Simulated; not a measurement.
# Sn: response to strain

Sn is deformed so: equal xx and yy strain of +2 %. What stress and forces result, by LAPW, PAW and all-electron datasets made for the crystal?

Method: DFT PBE, scalar-relativistic.

**What is known from experiment.**

White tin ($\beta$-Sn): measured values

Q: Which phase is meant, and what are its cell and bond lengths?
A: The phase is metallic white tin, tetragonal $I4_1/amd$, which survives metastably at low temperature, where grey tin is stable. Rietveld refinement of the tin in a ball-milled Si-Ni-Sn-Al composite gives $a = 5.8303 \pm 0.0002$ Å and $c = 3.1822 \pm 0.0001$ Å [7, 8]. Scanning 3DXRD on a whisker from a tin coating on copper gives smaller averages, 5.812 and 3.170 Å, which the source warns may not be stress-free [9]; the composite agrees better with the usual 5.83 and 3.18 Å. EXAFS on bulk tin at room temperature finds four neighbours at 3.02 Å and two at 3.18 Å [10]. Thermal expansion up to room temperature lengthens the cell by some tenths of a per cent over a static one, more along $c$ than along $a$.

Q: At what temperature does it become superconducting?
A: Resistance falls sharply to zero at 3.8 K in a film grown by molecular beam epitaxy on an InAlSb buffer [1]. Magnetometry on a $^{119}$Sn foil gives $3.85 \pm 0.05$ K [2]. Both lie slightly above the usual bulk value of 3.7 K.

Q: What is the $^{119}$Sn isomer shift?
A: At room temperature, relative to BaSnO$_3$, it is $2.56 \pm 0.01$ mm/s for $\beta$-Sn in a decomposed Sr-Sn-O sample [3] and $2.56 \pm 0.02$ mm/s for bulk metal [5]. A 30 nm polycrystalline film on SiO$_2$/Si gives $2.64 \pm 0.01$ mm/s relative to SnO$_2$ [4]. The two oxides have nearly the same zero, so the choice of reference does not explain the difference. A value quoted from earlier work is 2.60 mm/s at 4.2 K [3].

Q: How does the Knight shift respond to pressure?
A: NMR on high-purity powder gives the perpendicular component for $^{119}$Sn minus the $^{63}$Cu shift of copper metal. At 4.2 K this difference falls from 0.439% at ambient pressure to 0.342% at 9.33 GPa; at room temperature it falls from 0.463% to 0.363% at 8.89 GPa [11]. The copper shift must be added to obtain that of tin itself.

Q: What is known of its vibrations and its reaction with lithium?
A: The film on InAlSb shows a Raman peak at 125 cm$^{-1}$, assigned to the optical phonon of $\beta$-Sn [1]. In lithium cells at room temperature, the plateau assigned to Li$_2$Sn$_5$ formation lies at 0.64 V against Li/Li$^+$ [6]. Being measured under current during lithiation, it lies below the equilibrium voltage.

Sources

[1] "Controlling structural phases of Sn through lattice engineering" (2024, arXiv:2407.17609)
[2] "The influence of phonon softening on the superconducting critical temperature of Sn nanostructures" (2020, doi:10.1038/s41598-020-62617-4)
[3] "Negative ionic states of tin in the oxide superconductor Sr$_{3-x}$SnO revealed by M\"{o}ssbauer spectroscopy" (2019, arXiv:1911.12934)
[4] "Structural and electronic properties of the pure and stable elemental 3D topological Dirac semimetal $\alpha$-Sn" (2019, arXiv:1912.01470)
[5] "Role of Structure and Composition on the Performances of P-Type Tin Oxide Thin-Film Transistors Processed at Low-Temperatures" (2019, doi:10.3390/nano9030320)
[6] "Structural and Electrochemical Properties of Type VIII Ba8Ga16−δSn30+δ Clathrate (δ ≈ 1) during Lithiation" (2021, doi:10.1021/acsami.1c07240)
[7] "Role of silicon and carbon on the structural and electrochemical properties of Si-Ni$_{3.4}$Sn$_4$-Al-C anodes for Li-ion batteries" (2020, arXiv:2006.12552)
[8] "Impact of Surface Chemistry of Silicon Nanoparticles on the Structural and Electrochemical Properties of Si/Ni3.4Sn4 Com-posite Anode for Li-Ion Batteries" (2021, arXiv:2101.01560)
[9] "Scanning 3DXRD Measurement of Grain Growth, Stress, and Formation of Cu6Sn5 around a Tin Whisker during Heat Treatment" (2019, doi:10.3390/ma12030446)
[10] "Metallic tin quantum sheets confined in graphene toward high-efficiency carbon dioxide electroreduction" (2016, doi:10.1038/ncomms12697)
[11] "Space efficient opposed-anvil high-pressure cell and its application to optical and NMR measurements up to 9 GPa" (2009, arXiv:0910.1767)

The runs below aren't set against these values.

## 1. The system as given

It takes space group I4_1/amd (No. 141, tetragonal). Conventional cell: a = 5.832 Å, b = 5.832 Å, c = 3.181 Å, α = 90.00°, β = 90.00°, γ = 90.00°. Around Sn (site symmetry -4m2) lie 6 Sn at 3.02 to 3.18 Å.

Coordinates:

```cif
data_structure
_symmetry_space_group_name_H-M 'I4_1/amd:1'
_symmetry_Int_Tables_number 141
_cell_length_a 5.8317
_cell_length_b 5.8317
_cell_length_c 3.1813
_cell_angle_alpha 90.000
_cell_angle_beta 90.000
_cell_angle_gamma 90.000
_cell_volume 108.19
loop_
_atom_site_label
_atom_site_type_symbol
_atom_site_symmetry_multiplicity
_atom_site_Wyckoff_symbol
_atom_site_fract_x
_atom_site_fract_y
_atom_site_fract_z
_atom_site_occupancy
Sn1 Sn 4 a 0.00000 0.00000 0.00000 1
```

The file gives the conventional cell by its symmetry; the runs use the cell typed in the input.

Atoms are numbered in the order of the input: Sn1, Sn2.

## 2. After the deformation

Space group I4_1/amd before, I4_1/amd after.

## 3. Full-potential LAPW

File input.yaml:

```yaml
crystal:
  lattice:
    - [-2.974167, 2.974167, 1.59065]
    - [2.974167, -2.974167, 1.59065]
    - [2.974167, 2.974167, -1.59065]
  atoms:
    - { symbol: Sn, position: [0.0, 0.0, 0.0] }
    - { symbol: Sn, position: [0.75, 0.25, 0.5] }
kpoints:
  mp_grid: { grid: [15, 15, 15] }
  band_path:
    path:
      - [0.0, 0.0, 0.0]
      - [0.0, 0.0, 0.5]
      - [-0.5, 0.5, 0.5]
      - [0.0, 0.0, 0.0]
      - [0.321508648, 0.321508648, -0.321508648]
      - [-0.321508648, 0.678491352, 0.321508648]
      - [-0.5, 0.5, 0.5]
      - [0.0, 0.0, 0.5]
      - [0.25, 0.25, 0.25]
    npoints: 5
scf:
  occupations: { method: fermi_dirac, width: 0.05 }
hamiltonian:
  xc: pbe
  pseudopotentials: { kind: all_electron, lapw: { basis_error: 0.0005 } }
output:
  forces: true
  stress: true
  eigenvalues: true
```

The run is started by

```
$ dft run input.yaml --threads 1 --pin off --max-ram 3072MiB --backend cpu --events-out ev --progress --plain --runs-dir out
```

The log of the run:

```text
LAPW: plane waves up to 7.572 Å⁻¹, error target 5.0e-4 eV per atom; small_component_spin mean_spin; Sn in spheres of 1.539 Å, 22 of its electrons in bands, Dirac shells []
Engine: dft
Pseudopotentials: kind: all_electron
Pseudopotential: Sn, LAPW, valence charge 22, Koelling and Harmon's equation, gaussian nucleus
Functional definition: PBE
  parameter kappa = 0.804
  parameter beta = 0.06672455060314922
  exchange = pbe_x(kappa = kappa, mu = beta*pi^2/3)
  correlation = pbe_c(beta = beta)
Crystal: 2 atoms, lattice volume = 56.281 Å³
Basis set: ecut = 218.43318129015918 eV, 419 PW (Γ), FFT grids on a1+a2, a2, a3, exchange–correlation at level 2
Bands: 27, of which v1, the nominal top of the filled ones, is band 22 counted from 1 (21 counted from 0)
Symmetry: 16 space group operations
Space group: I41/amd (ITA 141), of the structure as read, at distance tolerance 3.8e-5 Å
k-points: 288 of 3375
Non-local potential: Sn, projectors of the file, none
Initial density: superposition of atomic densities (chi_scale 0.1, normalization cell)
Initial wavefunctions: plane waves of lowest kinetic energy (no species holds an atomic orbital)
Functional: x = pbe(κ = 0.804, μ = 0.2195149727645171), c = pbe(β = 0.06672455060314922)
iter 1 solved again at ethr=6.84e-5 eV; its pass at ethr=1.00e-1 eV (dr2=3.01e-2 eV) is discarded
SCF iter   1: F=—  HF=-336178.806228 eV  |F-HF|=—  |Δ(HF+E_count)|=         —  Δρ=8.89e-3  dr2=3.02e-2  ethr=6.84e-5  ⟨swp⟩=3.1  Hψ=53451  notcnv=0
preconditioner: auto → Kerker (q_TF=auto, 2.619 Å⁻¹)  [metal: Δε(μ)=0.030 eV  Ē_g=20.686 eV  σ=0.050 eV  W_gap=0.15  n_scr=16 (ndim 8)  ℏωp=26.2 eV  f_vac=0.000  D(μ)=0.84/eV (n_scr^D=4)]
SCF iter   2: F=—  HF=-336178.788191 eV  |F-HF|=—  |Δ(HF+E_count)|=   1.80e-2  Δρ=5.95e-3  dr2=1.58e-2  ethr=6.84e-5  ⟨swp⟩=2.0  Hψ=23564  notcnv=0
SCF iter   3: F=—  HF=-336178.790403 eV  |F-HF|=—  |Δ(HF+E_count)|=   2.21e-3  Δρ=3.26e-3  dr2=5.38e-3  ethr=3.59e-5  ⟨swp⟩=2.0  Hψ=23345  notcnv=0
SCF iter   4: F=—  HF=-336178.791819 eV  |F-HF|=—  |Δ(HF+E_count)|=   1.42e-3  Δρ=1.19e-3  dr2=9.22e-4  ethr=1.22e-5  ⟨swp⟩=2.0  Hψ=23296  notcnv=0
iter 5 solved again at ethr=9.59e-8 eV; its pass at ethr=2.09e-6 eV (dr2=4.22e-5 eV) is discarded
SCF iter   5: F=—  HF=-336178.792017 eV  |F-HF|=—  |Δ(HF+E_count)|=   1.97e-4  Δρ=2.20e-4  dr2=4.24e-5  ethr=9.59e-8  ⟨swp⟩=2.0  Hψ=39217  notcnv=0
SCF iter   6: F=—  HF=-336178.792025 eV  |F-HF|=—  |Δ(HF+E_count)|=   8.15e-6  Δρ=9.35e-5  dr2=7.83e-6  ethr=9.59e-8  ⟨swp⟩=2.0  Hψ=23280  notcnv=0
SCF iter   7: F=—  HF=-336178.792028 eV  |F-HF|=—  |Δ(HF+E_count)|=   3.53e-6  Δρ=2.28e-5  dr2=4.14e-7  ethr=1.78e-8  ⟨swp⟩=3.0  Hψ=24348  notcnv=0
SCF iter   8: F=-336178.792028 eV  HF=-336178.792028 eV  |F-HF|=1.20e-8  |Δ(HF+E_count)|=   3.84e-8  Δρ=6.21e-6  dr2=1.59e-8  ethr=9.41e-10  ⟨swp⟩=2.0  Hψ=23279  notcnv=0
SCF 1 converged in 8 iterations: F = -336178.792028 eV  dr2 = 1.59e-8
NSCF: frozen V_eff on 41 k-points
SCF converged after 8 iterations
Free energy (F): -336178.792028 eV
Harris-Foulkes:  -336178.792028 eV  (|F-HF|=1.20e-8)
Internal energy: -336178.784807 eV  (E = F + TS)
E sigma→0 (E₀):  -336178.788418 eV
Entropy (-TS):   -0.007221 eV (-3.611 meV/atom)
Fermi energy:    13.047555 eV
--- Per-component energies (eV) ---
  E_band       = -1429.106550
  E_kinetic    = 353566.747172
  E_xc         = -8995.237074
  E_electrostatic = -680750.294904  (all electrons and nuclei)
  E_smearing   = -0.007221  (= −TS)
  E_closure    = 0.000000  (closes the sum)
  E_atoms      = -336171.220692  (free atoms, spherical and without spin; not in F)
  Σ components = -336178.792028   (vs F -336178.792028, Δ=0.00e0)
  Basis errors (estimates in eV, not in F): energy 1.7e-4 per atom: plane waves 1.6e-4 (8.3e-5 summed), levels above the bands 1.1e-58, relativity 1.3e-8, radial functions 1.2e-5, core shells 2.0e-9; eigenvalues (radial functions only) 6.0e-7; not estimated: angular momenta, meshes, grids; target (lapw.basis_error) 5.0e-4; muffin-tin radii Sn 1.539 Å
--- Forces (eV/Å), atoms counted from 1 ---
  atom   1  Sn     0.00000000     0.00000000     0.00000000
  atom   2  Sn     0.00000000     0.00000000     0.00000000
  max |Σ_I F_I| component: 4.34e-18 eV/Å
--- Stress (GPa, compression-positive) ---
        0.401052       0.000000      -0.000000
        0.000000       0.401052       0.000000
       -0.000000       0.000000       0.581319
  P = ⅓ Tr σ = 0.4611 GPa (4.611 kbar)
--- Band table (eV; the first three rows and the last of 288) ---
  k-point 0: bands = ["-116.3364", "-116.3358", "-72.1271", "-72.1269", "-72.1172", "-72.1172", "-72.1115", "-72.1115", "-8.5599", "-8.5052", "-8.4557", "-8.4480", "-8.3035", "-8.3035", "-8.2950", "-8.2950", "-8.2259", "-8.1278", "2.1757", "9.1276", "11.0983", "11.0983", "16.0120", "18.9407", "18.9407", "19.9193", "20.0284"]
  k-point 1: bands = ["-116.3364", "-116.3358", "-72.1271", "-72.1269", "-72.1172", "-72.1171", "-72.1116", "-72.1116", "-8.5566", "-8.5056", "-8.4575", "-8.4453", "-8.3049", "-8.3020", "-8.2943", "-8.2939", "-8.2278", "-8.1311", "2.2139", "8.8232", "11.1438", "11.3319", "16.1895", "18.5652", "18.7079", "19.9769", "19.9853"]
  k-point 2: bands = ["-116.3364", "-116.3358", "-72.1271", "-72.1269", "-72.1170", "-72.1169", "-72.1117", "-72.1117", "-8.5467", "-8.5066", "-8.4625", "-8.4375", "-8.3095", "-8.2979", "-8.2924", "-8.2906", "-8.2334", "-8.1409", "2.3286", "8.1672", "11.2799", "11.7887", "16.7086", "17.8163", "18.1408", "19.8417", "19.9519"]
  k-point 287: bands = ["-116.3361", "-116.3361", "-72.1270", "-72.1270", "-72.1177", "-72.1176", "-72.1111", "-72.1111", "-8.5126", "-8.5121", "-8.3376", "-8.3287", "-8.3218", "-8.3193", "-8.3009", "-8.2949", "-8.2913", "-8.2895", "5.4032", "5.5288", "8.4488", "8.5771", "18.3053", "18.3080", "21.6041", "21.7911", "24.9511"]
```

Run time: 86 s. Hardware: 1 thread of Arm Neoverse V1, shared host; peak memory 0.86 GiB.

Result: pressure 0.46 GPa; no gap.

## 4. PAW on the default files

File input.yaml:

```yaml
crystal:
  lattice:
    - [-2.974167, 2.974167, 1.59065]
    - [2.974167, -2.974167, 1.59065]
    - [2.974167, 2.974167, -1.59065]
  atoms:
    - { symbol: Sn, position: [0.0, 0.0, 0.0] }
    - { symbol: Sn, position: [0.75, 0.25, 0.5] }
kpoints:
  mp_grid: { grid: [15, 15, 15] }
scf:
  occupations: { method: fermi_dirac, width: 0.05 }
hamiltonian:
  xc: pbe
  pseudopotentials: { kind: paw }
output:
  forces: true
  stress: true
  eigenvalues: true
  efg: { contact_densities: true }
```

The run is started by

```
$ dft run input.yaml --threads 1 --pin off --max-ram 3072MiB --backend cpu --events-out ev --progress --plain --runs-dir out
```

The log of the run:

```text
Sn: output.efg is read without spin–orbit coupling, which moves field gradients at and beside such atoms by some per cent and up to a factor of two; PAW files take it under magnetization.noncollinear and magnetization.spin_orbit
[... 1 set-up line as earlier in the session ...]
Pseudopotentials: kind: paw
Pseudopotential: Sn, paw, valence charge 14, recommended cutoff 420 eV (normal)
[... 5 set-up lines as earlier in the session ...]
Crystal: 2 atoms, lattice volume = 56.281 Å³
Basis set: ecut = 420 eV, 1113 PW (Γ), exchange–correlation on 64×64×64 points (8 copies of the dense FFT grid, shifted against one another)
Bands: 18, of which v1, the nominal top of the filled ones, is band 14 counted from 1 (13 counted from 0)
[... 2 set-up lines as earlier in the session ...]
k-points: 288 of 3375
Non-local potential: Sn, projectors of the file, l = 0: 2, l = 1: 2, l = 2: 2, l = 3: 2
PAW form: soft (Blöchl's): semilocal exchange-correlation on the pseudo side does not see the compensation charge
PAW one-centre angular grid: Sn, 590 points (default); XC on 64 Gauss nodes
Initial density: superposition of atomic densities (neutral atoms: chi_scale 0, normalization atom), corrected by the library's trained network
Initial wavefunctions: pseudopotential atomic-orbital guess
[... 1 set-up line as earlier in the session ...]
SCF iter   1: F=—  HF=-12048.347541 eV  |F-HF|=—  |Δ(HF+E_count)|=         —  Δρ=8.44e-4  dr2=2.08e-4  ethr=1.77e-3  ⟨swp⟩=6.0  Hψ=26477  notcnv=0
preconditioner: auto → Kerker (q_TF=auto, 2.429 Å⁻¹)  [metal: Δε(μ)=0.024 eV  Ē_g=20.126 eV  σ=0.050 eV  W_gap=0.12  n_scr=16 (ndim 8)  ℏωp=26.2 eV  f_vac=0.000  D(μ)=0.85/eV (n_scr^D=4)]
SCF iter   2: F=—  HF=-12048.346339 eV  |F-HF|=—  |Δ(HF+E_count)|=   1.20e-3  Δρ=5.21e-4  dr2=1.06e-4  ethr=7.42e-7  ⟨swp⟩=2.3  Hψ=11657  notcnv=0
SCF iter   3: F=—  HF=-12048.346387 eV  |F-HF|=—  |Δ(HF+E_count)|=   4.77e-5  Δρ=2.47e-4  dr2=2.30e-5  ethr=3.78e-7  ⟨swp⟩=2.0  Hψ=9200  notcnv=0
SCF iter   4: F=—  HF=-12048.346406 eV  |F-HF|=—  |Δ(HF+E_count)|=   1.98e-5  Δρ=8.28e-5  dr2=2.58e-6  ethr=8.23e-8  ⟨swp⟩=2.0  Hψ=6430  notcnv=0
SCF iter   5: F=—  HF=-12048.346405 eV  |F-HF|=—  |Δ(HF+E_count)|=   1.16e-6  Δρ=2.56e-5  dr2=2.75e-7  ethr=9.21e-9  ⟨swp⟩=2.0  Hψ=8432  notcnv=0
SCF iter   6: F=-12048.346405 eV  HF=-12048.346405 eV  |F-HF|=3.73e-10  |Δ(HF+E_count)|=   7.77e-8  Δρ=1.97e-6  dr2=1.18e-9  ethr=3.57e-10  ⟨swp⟩=5.7  Hψ=22551  notcnv=0
SCF 1 converged in 6 iterations: F = -12048.346405 eV  dr2 = 1.18e-9
SCF converged after 6 iterations
Free energy (F): -12048.346405 eV
Harris-Foulkes:  -12048.346405 eV  (|F-HF|=3.73e-10)
Internal energy: -12048.339183 eV  (E = F + TS)
E sigma→0 (E₀):  -12048.342794 eV
Entropy (-TS):   -0.007222 eV (-3.611 meV/atom)
Fermi energy:    10.207715 eV
--- Per-component energies (eV) ---
  E_band       = -177.800350
  E_kinetic    = 372.510167
  E_local      = -1750.025902  (includes V_loc(G=0)·N_el)
  E_nonlocal   = -64.849482
  E_hartree    = 1083.061141
  E_xc         = -764.956260
  E_vxc        = -191.831183  (∫ρ·V_xc dr)
  E_paw        = -8272.107909  (= ΣΔE_a)
  E_vpaw       = -709.727478  (= ΣTr[D̂ρ^β])
  E_aug_tail   = -0.000001  (compensation charges beyond the density's cutoff)
  E_ewald      = -2651.970937
  E_smearing   = -0.007222  (= −TS)
  E_closure    = 0.000000  (closes the sum)
  Σ components = -12048.346405   (vs F -12048.346405, Δ=0.00e0)
--- Forces (eV/Å), atoms counted from 1 ---
  atom   1  Sn     0.00000000     0.00000000     0.00000000
  atom   2  Sn     0.00000000     0.00000000     0.00000000
  max |Σ_I F_I| component: 5.20e-18 eV/Å
--- Stress (GPa, compression-positive) ---
        0.399785      -0.000000       0.000000
       -0.000000       0.399785      -0.000000
       -0.000000      -0.000000       0.580374
  P = ⅓ Tr σ = 0.4600 GPa (4.600 kbar)
--- PAW observables at the nuclei: V_zz in 10²¹ V/m², potentials from the cell's mean, atoms counted from 1 ---
  atom   1  Sn V_zz =    +3.547210   η = 0.0000   by run symmetry: allowed
            electrostatic potential = -8173.916450 V   contact ρ = 1236410.893199 e/Å³
  atom   2  Sn V_zz =    +3.547210   η = 0.0000   by run symmetry: allowed
            electrostatic potential = -8173.916450 V   contact ρ = 1236410.893199 e/Å³
--- Band table (eV; the first three rows and the last of 288) ---
  k-point 0: bands = ["-11.3965", "-11.3437", "-11.2942", "-11.2844", "-11.1413", "-11.1413", "-11.1329", "-11.1329", "-11.0622", "-10.9641", "-0.6642", "6.2875", "8.2586", "8.2586", "13.1728", "16.1025", "16.1025", "17.0800"]
  k-point 1: bands = ["-11.3932", "-11.3441", "-11.2960", "-11.2818", "-11.1428", "-11.1398", "-11.1322", "-11.1318", "-11.0641", "-10.9675", "-0.6260", "5.9831", "8.3041", "8.4922", "13.3503", "15.7266", "15.8695", "17.1375"]
  k-point 2: bands = ["-11.3833", "-11.3451", "-11.3011", "-11.2739", "-11.1474", "-11.1357", "-11.1303", "-11.1285", "-11.0697", "-10.9773", "-0.5113", "5.3272", "8.4402", "8.9489", "13.8695", "14.9774", "15.3022", "17.0025"]
  k-point 287: bands = ["-11.3507", "-11.3503", "-11.1746", "-11.1656", "-11.1582", "-11.1557", "-11.1388", "-11.1326", "-11.1292", "-11.1274", "2.5633", "2.6888", "5.6090", "5.7373", "15.4661", "15.4688", "18.7657", "18.9527"]
```

It took 16 s on 1 thread of Arm Neoverse V1, shared host; peak memory 0.52 GiB.

Result: pressure 0.46 GPa; no gap; Vzz Sn1 3.55 (η = 0.00) (10²¹ V/m²).

[end of part 1 of 2]
